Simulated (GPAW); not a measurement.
A run of GPAW 26.7.0 is set up as follows.

The input run.py:

```python
from ase import Atoms
from ase.filters import FrechetCellFilter
from ase.io import write
from ase.optimize import BFGS
from ase.units import GPa
from gpaw import GPAW, PW, setup_paths

setup_paths.insert(0, '.')

atoms = Atoms(['Sb', 'Sb', 'Sb', 'Ga'],
              cell=[[0.0, 3.730595, 3.730595],
                    [3.730595, 0.0, 3.730595],
                    [3.730595, 3.730595, 0.0]],
              scaled_positions=[[0.5, 0.5, 0.5],
                                [0.75, 0.75, 0.75],
                                [0.25, 0.25, 0.25],
                                [0.0, 0.0, 0.0]],
              pbc=True)

calc = GPAW(mode=PW(600),
            xc='PBEsol',
            kpts={'size': (6, 6, 6), 'gamma': True},
            occupations={'name': 'fermi-dirac', 'width': 0.05},
            nbands=38,
            convergence={'density': 1e-05, 'forces': 0.0001},
            maxiter=150,
            txt='gpaw.txt')
atoms.calc = calc
opt = BFGS(FrechetCellFilter(atoms, scalar_pressure=20 * GPa), trajectory='relax.traj', logfile='-')
done = opt.run(fmax=0.02, steps=60)
calc.write('gs.gpw')
write('result.traj', atoms)
print('Converged:', done)
print('Cell:', atoms.cell.cellpar().round(4))
print('Volume:', round(atoms.get_volume(), 4))
print(atoms.get_scaled_positions().round(5))
```

Potentials or basis: PAW data sets generated in the run's folder for this functional, pw.

Launch:

```console
$ gpaw-setup -f PBEsol Ga Sb
$ OMP_NUM_THREADS=1 python run.py
```

What does it give for the relaxed volume?

19.75 Å³/atom.

What does it give for the band gap on the k mesh?

None (metal or under the smearing width).

What does it give for the space group after relaxing (to 0.05 Å)?

Fm-3m (No. 225).

Estimate the relaxed cell.

a = 4.816 Å, b = 4.816 Å, c = 4.816 Å, α = 60.00°, β = 60.00°, γ = 60.00°.

Step by step:
```tsv
step	energy change (eV)	largest force (eV/Å)	pressure (GPa)	volume (Å³)
1	0.0000	0.0000	-3.76	103.84
2	-0.0747	0.0000	-1.90	99.64
3	0.1984	0.0000	9.91	85.76
4	0.9853	0.0000	22.51	77.71
5	0.7988	0.0000	19.75	79.13
6	0.8149	0.0000	19.99	79.00
```

Caveat: the real-space grid changes only in steps as the cell moves; the volume moved by over 15 % at a fixed basis, so the end points are rough. The run has no spin-orbit coupling, so splittings on Sb are missing.

Time and hardware: the PBEsol cell relaxation behind this (4 atoms in its input) took 3.4 min on one thread of Arm Neoverse V2. The host was shared, so the time is rough.
